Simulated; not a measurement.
# InGaP2: other elements on the same sites, part 2 of 3

The structure type of InGaP2 is kept and its elements are changed: In → Sb. Wanted are volume, gap and formation energy of each.

DFT r2SCAN, scalar-relativistic, plane waves, PAW.

## Step 5: Coarse relaxation (GaSbP2)

File input.yaml:

```yaml
crystal:
  lattice:
    - [1.9985571586, 1.1538675135, 6.5608591349]
    - [-1.9985571586, 1.1538675135, 6.5608591349]
    - [0.0, -2.3077350271, 6.5608591349]
  atoms:
    - { symbol: Sb, position: [0.5006061733, 0.5006061733, 0.5006061733] }
    - { symbol: Ga, position: [0.00023913, 0.00023913, 0.00023913] }
    - { symbol: P, position: [0.1193019153, 0.1193019153, 0.1193019153] }
    - { symbol: P, position: [0.6298517815, 0.6298517815, 0.6298517815] }
basis:
  ecutwfc: 500
kpoints:
  mp_grid: { grid: [6, 6, 6] }
hamiltonian:
  xc: r2scan
scf:
  occupations: { method: gaussian, width: 0.1 }
output:
  forces: true
  stress: true
  eigenvalues: true
relax:
  adjacent_minimum: "off"
  f_tol: 0.05
  max_steps: 60
  cell: { stress_tol: 0.5 }
```

On the command line:

```
$ dft run input.yaml --threads 1 --pin off --max-ram 2560MiB --backend cpu --events-out ev --progress --plain --runs-dir out
```

The program printed:

```text
Warning: RAYON_NUM_THREADS=1 ignored (pool sized by the plan → 1); use --threads N
basis.fft_grid_basis auto: the FFT boxes are laid along the combinations [[1, 0, -1], [0, 1, -1], [0, 0, 1]] of the cell's own vectors, 3.997, 3.997 and 6.955 Å long. The dense box has 30×30×54 points. Along the cell's own vectors, as sized, it would have 54×54×54, 3.24 times as many. Of the 6 symmetry operations that the crystal satisfies within crystal.symmetry.tolerance (time reversal apart; of a slab, those that keep its plane) the dense box along the cell's own vectors carries 6, and the one as laid loses 4 of those. basis.fft_grid_basis: typed keeps the cell's own vectors: state it where this run's energies or levels are differenced outside the engine with another run's, or held beside a run that keeps those vectors.
Engine: dft, aarch64-unknown-linux-gnu
Pseudopotentials: kind: paw
Pseudopotential: Sb, paw, valence charge 15, recommended cutoff 500 eV (meta_gga), Sb.paw
Pseudopotential: Ga, paw, valence charge 13, recommended cutoff 500 eV (meta_gga), Ga.paw
Pseudopotential: P, paw, valence charge 5, recommended cutoff 500 eV (meta_gga), P.paw
Functional definition: r2SCAN
  parameter k0 = 0.174
  parameter k1 = 0.065
  parameter a1 = 4.9479
  exchange = r2scan_x(k0 = k0, k1 = k1, a1 = a1)
  correlation = r2scan_c
Crystal: 4 atoms, lattice volume = 90.779 Å³
Basis set: ecut = 500 eV, 2303 PW (Γ), FFT grids on a1−a3, a2−a3, a3, exchange–correlation on 120×120×216 points (64 copies of the dense FFT grid, shifted against one another)
Bands: 23, of which v1, the nominal top of the filled ones, is band 19 counted from 1 (18 counted from 0)
Symmetry: 6 space group operations
Space group: R3m (ITA 160), of the structure as read, at distance tolerance 4.5e-5 Å
k-points: 32 of 216 (time reversal used)
Non-local potential: Sb, projectors of the file, l = 0: 2, l = 1: 2, l = 2: 2, l = 3: 2
Non-local potential: Ga, projectors of the file, l = 0: 2, l = 1: 2, l = 2: 3, l = 3: 1
Non-local potential: P, projectors of the file, l = 0: 2, l = 1: 2, l = 2: 2
PAW form: soft (Blöchl's): semilocal exchange-correlation on the pseudo side does not see the compensation charge
PAW frozen core: Sb, regenerated for the run's functional (the file was generated under x = pbe(κ = 0.804, μ = 0.2195149727645171), c = pbe(β = 0.06672455060314922))
PAW frozen core: Ga, regenerated for the run's functional (the file was generated under x = pbe(κ = 0.804, μ = 0.2195149727645171), c = pbe(β = 0.06672455060314922))
PAW frozen core: P, regenerated for the run's functional (the file was generated under x = pbe(κ = 0.804, μ = 0.2195149727645171), c = pbe(β = 0.06672455060314922))
PAW one-centre angular grid: Sb, 590 points (default); XC on 160 Gauss nodes
PAW one-centre angular grid: Ga, 590 points (default); XC on 160 Gauss nodes
PAW one-centre angular grid: P, 302 points (default); XC on 160 Gauss nodes
Initial density: superposition of atomic densities (neutral atoms: chi_scale 0, normalization atom), corrected by the library's trained network
Initial wavefunctions: pseudopotential atomic-orbital guess
Functional: x = r2scan, c = r2scan; τ floored in thin density (d = 2e-4 eV/Å³)
SCF iter   1: F=—  HF=-11806.636465 eV  |F-HF|=—  |Δ(HF+E_count)|=         —  Δρ=7.15e-3  dr2=3.36e-2  dr2_τ=1.10e-2  ethr=1.77e-3  ⟨swp⟩=7.2  Hψ=3787  notcnv=0
preconditioner: auto → Kerker (q_TF=auto, 2.360 Å⁻¹)  [metal: Δε(μ)=0.014 eV  Ē_g=12.155 eV  σ=0.100 eV  W_gap=0.08  n_scr=22 (ndim 8)  ℏωp=20.6 eV  f_vac=0.004  D(μ)=2.84/eV (n_scr^D=22)]
SCF iter   2: F=—  HF=-11806.653093 eV  |F-HF|=—  |Δ(HF+E_count)|=   1.66e-2  Δρ=2.78e-3  dr2=7.91e-3  dr2_τ=1.76e-4  ethr=8.85e-5  ⟨swp⟩=2.0  Hψ=1564  notcnv=0  defer=1
SCF iter   3: F=—  HF=-11806.652618 eV  |F-HF|=—  |Δ(HF+E_count)|=   4.76e-4  Δρ=2.02e-3  dr2=4.48e-3  dr2_τ=5.06e-5  ethr=2.08e-5  ⟨swp⟩=2.0  Hψ=895  notcnv=0  defer=1
SCF iter   4: F=—  HF=-11806.652422 eV  |F-HF|=—  |Δ(HF+E_count)|=   1.96e-4  Δρ=4.27e-4  dr2=6.37e-4  dr2_τ=5.01e-6  ethr=1.18e-5  ⟨swp⟩=2.2  Hψ=953  notcnv=0  defer=1
SCF iter   5: F=—  HF=-11806.652436 eV  |F-HF|=—  |Δ(HF+E_count)|=   1.42e-5  Δρ=2.06e-4  dr2=1.56e-4  dr2_τ=4.43e-7  ethr=1.68e-6  ⟨swp⟩=2.5  Hψ=958  notcnv=0  defer=1
SCF iter   6: F=—  HF=-11806.652427 eV  |F-HF|=—  |Δ(HF+E_count)|=   9.09e-6  Δρ=6.20e-5  dr2=7.86e-6  dr2_τ=1.67e-7  ethr=4.11e-7  ⟨swp⟩=2.2  Hψ=948  notcnv=0  defer=1
SCF iter   7: F=—  HF=-11806.652429 eV  |F-HF|=—  |Δ(HF+E_count)|=   2.54e-6  Δρ=2.29e-5  dr2=1.03e-6  dr2_τ=3.20e-8  ethr=2.07e-8  ⟨swp⟩=2.7  Hψ=1267  notcnv=0  defer=1
SCF iter   8: F=-11806.652429 eV  HF=-11806.652429 eV  |F-HF|=1.88e-8  |Δ(HF+E_count)|=   1.26e-7  Δρ=7.79e-6  dr2=9.17e-8  dr2_τ=1.59e-9  ethr=2.63e-10  ⟨swp⟩=5.9  Hψ=4151  notcnv=0
SCF 1 converged in 8 iterations: F = -11806.652429 eV  dr2 = 9.17e-8
relax step   1: F+E_penalty+E_count = -11806.65242932 eV  Δ(F+E_penalty+E_count) = +0.000e0 eV  max|allowed force component| = 1.339e0 eV/Å  Δτ_max = 0.0000 Å  P = +7.507 GPa  Ω = 90.779 Å³  (8 SCF iters, dr2 threshold 1.00e-7 eV, accepted)
Crystal: 4 atoms, lattice volume = 99.032 Å³
Basis set: ecut = 500 eV, 2533 PW (Γ), FFT grids on a1−a3, a2−a3, a3, exchange–correlation on 120×120×216 points (64 copies of the dense FFT grid, shifted against one another)
Initial density: handed on by an earlier stage of this run
Initial wavefunctions: those handed on with the density
iter 1 solved again at ethr=1.71e-4 eV; its pass at ethr=3.10e-3 eV (dr2=6.51e-2 eV) is discarded
SCF iter   1: F=—  HF=-11806.883252 eV  |F-HF|=—  |Δ(HF+E_count)|=         —  Δρ=7.38e-3  dr2=6.59e-2  dr2_τ=8.28e-2  ethr=1.71e-4  ⟨swp⟩=1.4  Hψ=5053  notcnv=0
preconditioner: auto → LDOS  [metal: Δε(μ)=0.030 eV  Ē_g=11.619 eV  σ=0.100 eV  W_gap=0.17  n_scr=22 (ndim 8)  ℏωp=19.7 eV  f_vac=0.018  D(μ)=1.58/eV (n_scr^D=2)  β→1.0]
SCF iter   2: F=—  HF=-11807.130069 eV  |F-HF|=—  |Δ(HF+E_count)|=   2.47e-1  Δρ=4.01e-3  dr2=2.48e-2  dr2_τ=6.93e-4  ethr=1.71e-4  ⟨swp⟩=2.8  Hψ=1512  notcnv=0
SCF iter   3: F=—  HF=-11807.123428 eV  |F-HF|=—  |Δ(HF+E_count)|=   6.64e-3  Δρ=1.35e-3  dr2=2.40e-3  dr2_τ=7.19e-5  ethr=6.53e-5  ⟨swp⟩=2.0  Hψ=1439  notcnv=0
SCF iter   4: F=—  HF=-11807.123066 eV  |F-HF|=—  |Δ(HF+E_count)|=   3.62e-4  Δρ=3.56e-4  dr2=1.31e-4  dr2_τ=8.39e-6  ethr=6.32e-6  ⟨swp⟩=2.0  Hψ=1351  notcnv=0
SCF iter   5: F=—  HF=-11807.123017 eV  |F-HF|=—  |Δ(HF+E_count)|=   4.87e-5  Δρ=1.61e-4  dr2=2.29e-5  dr2_τ=3.78e-7  ethr=3.45e-7  ⟨swp⟩=3.0  Hψ=1807  notcnv=0
SCF iter   6: F=—  HF=-11807.123003 eV  |F-HF|=—  |Δ(HF+E_count)|=   1.39e-5  Δρ=3.59e-5  dr2=1.39e-6  dr2_τ=3.32e-8  ethr=6.03e-8  ⟨swp⟩=2.0  Hψ=1187  notcnv=0
SCF iter   7: F=-11807.123003 eV  HF=-11807.123003 eV  |F-HF|=1.77e-8  |Δ(HF+E_count)|=   4.04e-7  Δρ=1.31e-5  dr2=1.59e-7  dr2_τ=3.38e-9  ethr=1.05e-9  ⟨swp⟩=8.3  Hψ=4014  notcnv=0
SCF 2 converged in 7 iterations: F = -11807.123003 eV  dr2 = 1.59e-7
relax step   2: F+E_penalty+E_count = -11807.12300346 eV  Δ(F+E_penalty+E_count) = -4.706e-1 eV  max|allowed force component| = 5.048e-1 eV/Å  Δτ_max = 0.1241 Å  P = +1.039 GPa  Ω = 99.032 Å³  energy of the carried Pulay correction = -1.323e-3 eV  (7 SCF iters, dr2 threshold 4.00e-7 eV, accepted)
Crystal: 4 atoms, lattice volume = 101.603 Å³
Basis set: ecut = 500 eV, 2607 PW (Γ), FFT grids on a1−a3, a2−a3, a3, exchange–correlation on 120×120×216 points (64 copies of the dense FFT grid, shifted against one another)
iter 1 solved again at ethr=2.99e-4 eV; its pass at ethr=3.10e-3 eV (dr2=1.14e-1 eV) is discarded
SCF iter   1: F=—  HF=-11807.295343 eV  |F-HF|=—  |Δ(HF+E_count)|=         —  Δρ=6.68e-3  dr2=1.13e-1  dr2_τ=2.66e-2  ethr=2.99e-4  ⟨swp⟩=1.8  Hψ=4919  notcnv=0
preconditioner: auto → LDOS  [metal: Δε(μ)=0.072 eV  Ē_g=11.519 eV  σ=0.100 eV  W_gap=0.39  n_scr=28 (ndim 8)  ℏωp=19.5 eV  f_vac=0.021  D(μ)=0.89/eV (n_scr^D=2)  β→1.0]
SCF iter   2: F=—  HF=-11807.343458 eV  |F-HF|=—  |Δ(HF+E_count)|=   4.81e-2  Δρ=4.05e-3  dr2=3.45e-2  dr2_τ=1.06e-3  ethr=2.98e-4  ⟨swp⟩=3.0  Hψ=1558  notcnv=0
SCF iter   3: F=—  HF=-11807.334980 eV  |F-HF|=—  |Δ(HF+E_count)|=   8.48e-3  Δρ=1.16e-3  dr2=2.36e-3  dr2_τ=7.37e-5  ethr=9.08e-5  ⟨swp⟩=2.0  Hψ=1705  notcnv=0
SCF iter   4: F=—  HF=-11807.334522 eV  |F-HF|=—  |Δ(HF+E_count)|=   4.58e-4  Δρ=2.37e-4  dr2=8.94e-5  dr2_τ=1.97e-6  ethr=6.21e-6  ⟨swp⟩=2.0  Hψ=1346  notcnv=0
SCF iter   5: F=—  HF=-11807.334510 eV  |F-HF|=—  |Δ(HF+E_count)|=   1.21e-5  Δρ=9.38e-5  dr2=1.09e-5  dr2_τ=1.87e-7  ethr=2.35e-7  ⟨swp⟩=2.0  Hψ=1190  notcnv=0
SCF iter   6: F=—  HF=-11807.334507 eV  |F-HF|=—  |Δ(HF+E_count)|=   3.22e-6  Δρ=2.38e-5  dr2=6.62e-7  dr2_τ=2.46e-8  ethr=2.86e-8  ⟨swp⟩=2.0  Hψ=1186  notcnv=0
SCF iter   7: F=-11807.334507 eV  HF=-11807.334507 eV  |F-HF|=4.89e-8  |Δ(HF+E_count)|=   3.97e-7  Δρ=7.94e-6  dr2=5.93e-8  dr2_τ=1.88e-9  ethr=1.05e-9  ⟨swp⟩=8.1  Hψ=3957  notcnv=0
SCF 3 converged in 7 iterations: F = -11807.334507 eV  dr2 = 5.93e-8
relax step   3: F+E_penalty+E_count = -11807.33450748 eV  Δ(F+E_penalty+E_count) = -2.115e-1 eV  max|allowed force component| = 4.443e-1 eV/Å  Δτ_max = 0.0750 Å  P = -0.981 GPa  Ω = 101.603 Å³  energy of the carried Pulay correction = -1.712e-3 eV  (7 SCF iters, dr2 threshold 4.00e-7 eV, accepted)
[... from here on, the SCF cycles and remarks between the steps are left out ...]
relax step   4: F+E_penalty+E_count = -11807.56345251 eV  Δ(F+E_penalty+E_count) = -2.289e-1 eV  max|allowed force component| = 6.324e-1 eV/Å  Δτ_max = 0.0461 Å  P = -1.089 GPa  Ω = 101.322 Å³  energy of the carried Pulay correction = -1.670e-3 eV  (6 SCF iters, dr2 threshold 4.00e-7 eV, accepted)
relax step   5: F+E_penalty+E_count = -11807.70211148 eV  Δ(F+E_penalty+E_count) = -1.387e-1 eV  max|allowed force component| = 4.562e-1 eV/Å  Δτ_max = 0.0892 Å  P = +1.723 GPa  Ω = 99.918 Å³  energy of the carried Pulay correction = -1.459e-3 eV  (7 SCF iters, dr2 threshold 4.00e-7 eV, accepted)
relax step   6: F+E_penalty+E_count = -11807.69222045 eV  Δ(F+E_penalty+E_count) = +9.891e-3 eV  max|allowed force component| = 8.260e-1 eV/Å  Δτ_max = 0.0422 Å  P = +0.863 GPa  Ω = 100.885 Å³  energy of the carried Pulay correction = -1.605e-3 eV  (6 SCF iters, dr2 threshold 4.00e-7 eV, rejected (line search))
relax step   7: F+E_penalty+E_count = -11807.73746124 eV  Δ(F+E_penalty+E_count) = -3.535e-2 eV  max|allowed force component| = 1.086e-1 eV/Å  Δτ_max = 0.0133 Å  P = +0.604 GPa  Ω = 101.694 Å³  energy of the carried Pulay correction = -1.726e-3 eV  (8 SCF iters, accepted)
relax step   8: F+E_penalty+E_count = -11807.75172156 eV  Δ(F+E_penalty+E_count) = -1.426e-2 eV  max|allowed force component| = 3.635e-2 eV/Å  Δτ_max = 0.0352 Å  P = +0.293 GPa  Ω = 103.817 Å³  energy of the carried Pulay correction = -2.039e-3 eV  (6 SCF iters, dr2 threshold 4.00e-7 eV, accepted)
relax step   9: F+E_penalty+E_count = -11807.75458879 eV  Δ(F+E_penalty+E_count) = -2.867e-3 eV  max|allowed force component| = 1.349e-2 eV/Å  Δτ_max = 0.0257 Å  P = -0.022 GPa  Ω = 105.510 Å³  energy of the carried Pulay correction = -2.285e-3 eV  (8 SCF iters, accepted)
relax step  10: F+E_penalty+E_count = -11807.76664105 eV  Δ(F+E_penalty+E_count) = -1.205e-2 eV  max|allowed force component| = 1.277e-2 eV/Å  Δτ_max = 0.0000 Å  P = +0.129 GPa  Ω = 105.510 Å³  stress off target by 5.01e-1 GPa  SCF on the basis re-selected at this cell (its energy is not comparable with the rows above)  (7 SCF iters)
relax step  11: F+E_penalty+E_count = -11807.76626227 eV  Δ(F+E_penalty+E_count) = +3.788e-4 eV  max|allowed force component| = 1.452e-1 eV/Å  Δτ_max = 0.0183 Å  P = -0.063 GPa  Ω = 106.134 Å³  energy of the carried Pulay correction = -7.844e-5 eV  (6 SCF iters, dr2 threshold 4.00e-7 eV, rejected (line search))
relax step  12: F+E_penalty+E_count = -11807.76791492 eV  Δ(F+E_penalty+E_count) = -1.274e-3 eV  max|allowed force component| = 1.036e-2 eV/Å  Δτ_max = 0.0037 Å  P = +0.109 GPa  Ω = 105.826 Å³  energy of the carried Pulay correction = -4.000e-5 eV  (8 SCF iters, accepted)
relax step  13: F+E_penalty+E_count = -11807.76947361 eV  Δ(F+E_penalty+E_count) = -1.559e-3 eV  max|allowed force component| = 1.315e-2 eV/Å  Δτ_max = 0.0214 Å  P = -0.048 GPa  Ω = 107.268 Å³  energy of the carried Pulay correction = -2.319e-4 eV  (9 SCF iters, accepted)
iter 1 solved again at ethr=9.37e-7 eV; its pass at ethr=3.10e-3 eV (dr2=3.56e-4 eV) is discarded
SCF iter   1: F=—  HF=-11807.769656 eV  |F-HF|=—  |Δ(HF+E_count)|=         —  Δρ=6.91e-5  dr2=1.54e-7  dr2_τ=1.49e-7  ethr=9.37e-7  ⟨swp⟩=3.2  Hψ=5900  notcnv=0
eigensolver tolerance schedule: the retry pair's looser diagonalisation over-reported the residual by 2311.80 of it (diagonalisation noise at 2.32 of the residual, at the tolerance the schedule requests for it); recorded, not acted on — ethr = c·dr2/N_el stays at c = 1.0e-1
preconditioner: auto → Resta (q_TF=auto, 2.295 Å⁻¹)  ε∞=3.7  [insulator: Δε(μ)=0.245 eV  Ē_g=11.453 eV  σ=0.100 eV  W_gap=0.75  n_scr=30 (ndim 8)  ℏωp=19.0 eV  f_vac=0.079  D(μ)=0.21/eV (n_scr^D=0)  ε∞_Penn≈3.7]
SCF iter   2: F=—  HF=-11807.769714 eV  |F-HF|=—  |Δ(HF+E_count)|=   5.81e-5  Δρ=3.60e-5  dr2=8.70e-8  dr2_τ=3.27e-7  ethr=4.05e-10  ⟨swp⟩=3.5  Hψ=1651  notcnv=0
SCF iter   3: F=—  HF=-11807.769721 eV  |F-HF|=—  |Δ(HF+E_count)|=   6.86e-6  Δρ=8.38e-6  dr2=3.25e-9  dr2_τ=1.90e-8  ethr=1.05e-11  ⟨swp⟩=7.4  Hψ=4294  notcnv=0
SCF iter   4: F=-11807.769721 eV  HF=-11807.769721 eV  |F-HF|=1.58e-9  |Δ(HF+E_count)|=   3.79e-7  Δρ=9.29e-7  dr2=4.51e-10  dr2_τ=1.76e-10  ethr=8.54e-12  ⟨swp⟩=5.3  Hψ=3047  notcnv=0
SCF 14 converged in 4 iterations: F = -11807.769721 eV  dr2 = 4.51e-10
relax step  14: F+E_penalty+E_count = -11807.76972139 eV  Δ(F+E_penalty+E_count) = -2.478e-4 eV  max|allowed force component| = 1.312e-2 eV/Å  Δτ_max = 0.0000 Å  P = -0.047 GPa  Ω = 107.268 Å³  stress off target by 7.02e-2 GPa  SCF on the basis re-selected at this cell (its energy is not comparable with the rows above)  (4 SCF iters)
basis re-selected at this cell: Δ(F+E_penalty+E_count) = -2.478e-4 eV, ΔP = +0.001 GPa vs the last step (what re-selecting the basis moved, of the pressure what is left beyond the Pulay correction that the steps carried, after the strain that the cell walked since its last selection, with what the two solves' SCF thresholds leave and, on support functions, any second-order correction that the steps lacked; it is no measure of the basis error at this ecutwfc). This SCF's stress stands 7.02e-2 GPa from its target on what of the cell is left free (relax.cell.stress_tol is 5.00e-1 GPa) and its largest allowed force component is 1.31e-2 eV/Å (relax.f_tol is 5.00e-2 eV/Å): within both
SCF converged after 4 iterations
Free energy (F): -11807.769721 eV
Harris-Foulkes:  -11807.769721 eV  (|F-HF|=1.58e-9)
Internal energy: -11807.768669 eV  (E = F + TS)
E sigma→0 (E₀):  -11807.769195 eV
Entropy (-TS):   -0.001053 eV (-0.263 meV/atom)
Fermi energy:    6.072901 eV
--- Per-component energies (eV) ---
  E_band       = -328.709481
  E_kinetic    = 458.663237
  E_local      = -4538.169342  (includes V_loc(G=0)·N_el)
  E_nonlocal   = 856.600268
  E_hartree    = 2057.362633
  E_xc         = -304.779789
  E_vxc        = -290.149316  (∫ρ·V_xc dr)
  E_paw        = -7756.838024  (= ΣΔE_a)
  E_vpaw       = -946.408371  (= ΣTr[D̂ρ^β])
  E_aug_tail   = -0.000042  (compensation charges beyond the density's cutoff)
  E_vtau       = 16.028604  (kinetic-family band-sum trace: ∫τ·v_τ [+ j·A + Jᵃ·Aᵃ] dr)
  E_ewald      = -2580.278892
  E_core_change = -0.328717  (= ΣΔE_core)
  E_smearing   = -0.001053  (= −TS)
  E_closure    = -0.000000  (closes the sum)
  Σ components = -11807.769721   (vs F -11807.769721, Δ=0.00e0)
--- Forces (eV/Å), atoms counted from 1 ---
  atom   1  Sb     0.00000000    -0.00000000     0.00684912
  atom   2  Ga     0.00000000     0.00000000    -0.01081282
  atom   3  P     -0.00000000     0.00000000    -0.00916850
  atom   4  P      0.00000000    -0.00000000     0.01312192
  max |Σ_I F_I| component: 1.03e-5 eV/Å
--- Stress (GPa, compression-positive) ---
       -0.070167       0.000000       0.000000
        0.000000      -0.070167      -0.000000
        0.000000      -0.000000      -0.001547
  P = ⅓ Tr σ = -0.0473 GPa (-0.473 kbar)
--- Band table (eV; the first three rows and the last of 32) ---
  k-point 0: bands = ["-24.5696", "-24.5696", "-24.4911", "-24.4911", "-24.4717", "-9.0719", "-8.9406", "-8.9406", "-8.8554", "-8.8554", "-8.1761", "-5.7677", "-2.0698", "2.8646", "3.9892", "3.9892", "4.6990", "5.6446", "5.6446", "6.9304", "8.0139", "8.0139", "8.7763"]
  k-point 1: bands = ["-24.5704", "-24.5644", "-24.4936", "-24.4916", "-24.4686", "-9.0587", "-8.9523", "-8.9324", "-8.8604", "-8.8497", "-7.8371", "-5.4510", "-2.0487", "1.9473", "2.9101", "3.4595", "4.0824", "4.9240", "5.1282", "6.9942", "8.5844", "8.6755", "9.5839"]
  k-point 2: bands = ["-24.5721", "-24.5539", "-24.4984", "-24.4926", "-24.4624", "-9.0471", "-8.9642", "-8.9211", "-8.8692", "-8.8330", "-6.8869", "-4.5913", "-2.7119", "0.3160", "1.3458", "2.7067", "3.3759", "4.3662", "5.1732", "6.4830", "8.4128", "8.8671", "9.0627"]
  k-point 31: bands = ["-24.5696", "-24.5696", "-24.4911", "-24.4911", "-24.4717", "-9.0724", "-8.9405", "-8.9405", "-8.8554", "-8.8554", "-8.1649", "-5.8244", "-1.8337", "1.9404", "3.9950", "3.9950", "5.6209", "5.6209", "6.1955", "6.6592", "8.0535", "8.0535", "8.6268"]
--- Relaxed structure (12 steps of the walk, 10 accepted, 2 SCFs on fresh bases) ---
  F+E_penalty+E_count = -11807.76972139 eV   max|allowed force component| = 1.312e-2 eV/Å   (the final SCF, on the basis selected at the relaxed cell)
  cell:  # Å, volume = 107.2679 Å³
    - [1.9164587580048398, 1.1064679798034922, 8.431018416087342]
    - [-1.9164587580048398, 1.1064679798034922, 8.431018416087342]
    - [7.016540488627959e-18, -2.212935959671237, 8.43101841607891]
  atoms:
    - { symbol: Sb, position: [0.49287503032504715, 0.49287503032504715, 0.49287503032504715] }
    - { symbol: Ga, position: [0.0048220878966878855, 0.0048220878966878855, 0.004822087896687878] }
    - { symbol: P, position: [0.10528418369706394, 0.10528418369706394, 0.10528418369706395] }
    - { symbol: P, position: [0.6470176981812013, 0.6470176981812013, 0.6470176981812013] }
```

Run time: 5.5 min. Hardware: 1 thread of Arm Neoverse V1, shared host; peak memory 0.65 GiB.

Relaxation path:

```
step  energy from step 1 (eV/cell)  largest force component (eV/Å)  pressure (GPa)  volume (Å³)
   1                        0.0000                          1.3389            7.51        90.78
   2                       -0.4706                          0.5048            1.04        99.03
   3                       -0.6821                          0.4443           -0.98       101.60
   4                       -0.9110                          0.6324           -1.09       101.32
   5                       -1.0497                          0.4562            1.72        99.92
   6                       -1.0398                          0.8260            0.86       100.89
   7                       -1.0850                          0.1086            0.60       101.69
   8                       -1.0993                          0.0363            0.29       103.82
   9                       -1.1022                          0.0135           -0.02       105.51
  10                       -1.1142                          0.0128            0.13       105.51
  11                       -1.1138                          0.1452           -0.06       106.13
  12                       -1.1155                          0.0104            0.11       105.83
  13                       -1.1170                          0.0131           -0.05       107.27
  14                       -1.1173                          0.0131           -0.05       107.27
```

Step 1 is the start. Steps 10, 14 each repeat the geometry before them on a plane-wave basis chosen anew, so the energy can jump there without any move. Steps 6, 11 were tried and not accepted.

Lengths and angles in the start's conventional setting:

|  | before | after | change |
| --- | --- | --- | --- |
| a (Å) | 3.997 | 3.833 | -4.1 % |
| b (Å) | 3.997 | 3.833 | -4.1 % |
| c (Å) | 19.683 | 25.293 | +28.5 % |
| volume (Å³/atom) | 22.69 | 26.82 | +18.2 % |
| shortest distance (Å) | 2.343 | 2.298 | -1.9 % |
| space group (0.01 Å) | R3m | R3m | same |

The run keeps the 6 symmetry operations of the start, so it could not have lowered the symmetry.

(Part 2 of 3 ends here.)
